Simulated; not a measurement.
# C2H5Br: up Jacob's ladder to CCSD(T)

Aim: compute C2H5Br with functionals from several rungs and with coupled cluster, and see how far each lands from CCSD(T) at the basis-set limit for the atomisation energy.

Computed with an electronic-structure code, Gaussian basis. Level: functionals in def2-TZVPP, the program's frozen cores in correlated methods.

The runs, in order: LDA (SPW92), PBE-D4, revPBE-D4, BLYP-D4, r2SCAN-D4, B97M-V, PBE0-D4, B3LYP-D4, r2SCANh-D4, r2SCAN0-D4, HSE06-D4, BHLYP-D4, CAM-B3LYP-D4, LC-ωPBE, ωB97X-V, ωB97M-V, B2PLYP, PBE-QIDH; CCSD(T)/def2-SVP; CCSD(T)/def2-TZVPP; CCSD(T)/def2-QZVPP; extrapolation to the limit; RPA on PBE.

### 1 The geometry

An earlier PBE0-D4 in a triple-zeta def2 set relaxation fixed the geometry.

SMILES `CCBr`, 8 atoms, charge 0, spin multiplicity 1.

Atoms are counted from 1 here; the program's logs count them from 0.

Bond lengths: C1–C2 1.506 Å, C1–H4 1.095 Å, C1–H5 1.091 Å, C1–H6 1.091 Å, C2–Br3 1.950 Å, C2–H7 1.088 Å, C2–H8 1.088 Å. Angles: C2–C1–H4 109.4°, C2–C1–H5 111.3°, C2–C1–H6 111.3°, H4–C1–H5 108.3°, H4–C1–H6 108.3°, H5–C1–H6 108.3°, C1–C2–Br3 111.6°, C1–C2–H7 112.5°, C1–C2–H8 112.5°, Br3–C2–H7 105.3°, Br3–C2–H8 105.3°, H7–C2–H8 109.2°.

### 2 LDA

This LDA is Slater exchange with PW92 correlation.

Contents of in.yaml:

```yaml
crystal:
  periodic: [false, false, false]
  atoms:
    - {symbol: C, position_ang: [-0.429120, 0.590081, -0.328783]}
    - {symbol: C, position_ang: [0.243010, -0.639157, 0.222464]}
    - {symbol: Br, position_ang: [1.994545, -0.223395, 0.972442]}
    - {symbol: H, position_ang: [-1.406246, 0.316429, -0.739262]}
    - {symbol: H, position_ang: [0.162855, 1.040427, -1.126707]}
    - {symbol: H, position_ang: [-0.582786, 1.339334, 0.448991]}
    - {symbol: H, position_ang: [0.428789, -1.390337, -0.542539]}
    - {symbol: H, position_ang: [-0.318948, -1.090583, 1.037592]}
basis:
  gaussian: {orbitals: def2-TZVPP}
hamiltonian: {xc: lda}
output: {orbitals: {seedname: orbitals}}
```

On the command line:

```
$ dft run in.yaml --threads 2 --pin off --events-out ev --progress --plain --max-ram 32768MiB --backend cpu
```

The runs that follow: PBE-D4 (GGA); revPBE-D4 (GGA); BLYP-D4 (GGA); r2SCAN-D4 (meta-GGA); B97M-V (meta-GGA); PBE0-D4 (hybrid); B3LYP-D4 (hybrid); r2SCANh-D4 (hybrid); r2SCAN0-D4 (hybrid); HSE06-D4 (hybrid); BHLYP-D4 (hybrid); CAM-B3LYP-D4 (range-separated); LC-ωPBE (range-separated); ωB97X-V (range-separated); ωB97M-V (range-separated); B2PLYP (double hybrid); PBE-QIDH (double hybrid); CCSD(T) in def2-SVP; CCSD(T) in def2-TZVPP; CCSD(T) in def2-QZVPP; RPA on PBE orbitals.

Q: Predict the results of all the runs planned. Wanted: atomisation energy, CCSD(T)/CBS; farthest beyond LDA; mean size of error, GGA; mean size of error, meta-GGA; mean size of error, hybrid; mean size of error, range-separated; mean size of error, double hybrid; gap, smallest and largest; T1 diagnostic.

**Answer**, as computed:

```
                               quantity                                                                                                                                          value
        atomisation energy, CCSD(T)/CBS                                                                                                                                  2854.7 kJ/mol
 functionals within 28.5 kJ/mol (1.0 %)  revPBE-D4, BLYP-D4, r2SCAN-D4, B97M-V, PBE0-D4, B3LYP-D4, r2SCANh-D4, r2SCAN0-D4, HSE06-D4, CAM-B3LYP-D4, LC-ωPBE, ωB97X-V, ωB97M-V, PBE-QIDH
                    farthest beyond LDA                                                                                                                        BHLYP-D4 (-71.6 kJ/mol)
                mean size of error, GGA                                                                                                                                    28.5 kJ/mol
           mean size of error, meta-GGA                                                                                                                                     4.1 kJ/mol
             mean size of error, hybrid                                                                                                                                    22.5 kJ/mol
    mean size of error, range-separated                                                                                                                                    10.5 kJ/mol
      mean size of error, double hybrid                                                                                                                                    22.1 kJ/mol
              gap, smallest and largest                                                                                                      5.58 eV (LDA (SPW92)), 13.12 eV (LC-ωPBE)
                          T1 diagnostic                                                                                                                                         0.0076
triples share of the correlation energy                                                                                                                                          3.5 %
```

The LDA atomisation energy is off by 372.2 kJ/mol (13 %): it overbinds. PBE-D4 misses by +41.2 kJ/mol. Double hybrids carry the basis error of their MP2 part in triple zeta, and no dispersion term here, so their miss is partly the set-up's. The rungs meta-GGA, range-separated, double hybrid, hybrid, GGA miss on average by less than the doubt on the reference (28.5 kJ/mol), so they tie. The reference freezes the cores and leaves out relativity and excitations past (T), and its outer-core shells are covered unevenly, so misses under about 28.5 kJ/mol can't be ranked. All levels share the lack of spin-orbit coupling, which lowers the free heavy atoms and so the true binding. Hartree-Fock recovers 75 % of the binding; the rest is correlation. CCSD(T) in def2-SVP is off by -131.6 kJ/mol, more than most functionals: a good method in a small basis is no reference. Orbital gaps span 5.6 to 13.1 eV; exact exchange widens them. Against the measured enthalpy of formation, CCSD(T)/CBS is off by -18.6 kJ/mol and PBE-D4 by -59.9 kJ/mol. Left out at every level are anharmonicity, which would lower the calculated values a little, and the spin-orbit lowering of the C, Br atoms, which would raise them by several kJ/mol an atom or more for Cl, Br and I; core-valence correlation, missing in the reference, would lower it. Correlated methods include outer-core shells of Br, which these sets cover unevenly.

**Sources of the measured values.**

From Active Thermochemical Tables 1.112, for the gas of C2H5Br at 298.15 K: enthalpy of formation -63.13 ± 0.28 kJ/mol.

Run times: 22 of the runs behind this (inputs of 8 atoms) needed 1.9 to 60 s of wall time each (median 5.1 s), on 2 threads (processor not recorded), plus one NVIDIA H100 GPU for one of the runs. Of these: BLYP-D4/def2-TZVPP single point, 2 s on 2 threads; PBE-D4/def2-TZVPP single point, 2.7 s on 2 threads; LC-wPBE/def2-TZVPP single point, 3.6 s on 2 threads; r2SCAN0-D4/def2-TZVPP single point, 5.5 s on 2 threads; B97M-V/def2-TZVPP single point, 12 s on 2 threads; PBE0-D4/def2-TZVP vibrational analysis, 60 s on 2 threads. The times give a sense of scale, and aren't a controlled comparison. Some GPUs were shared, and the program was a development build.
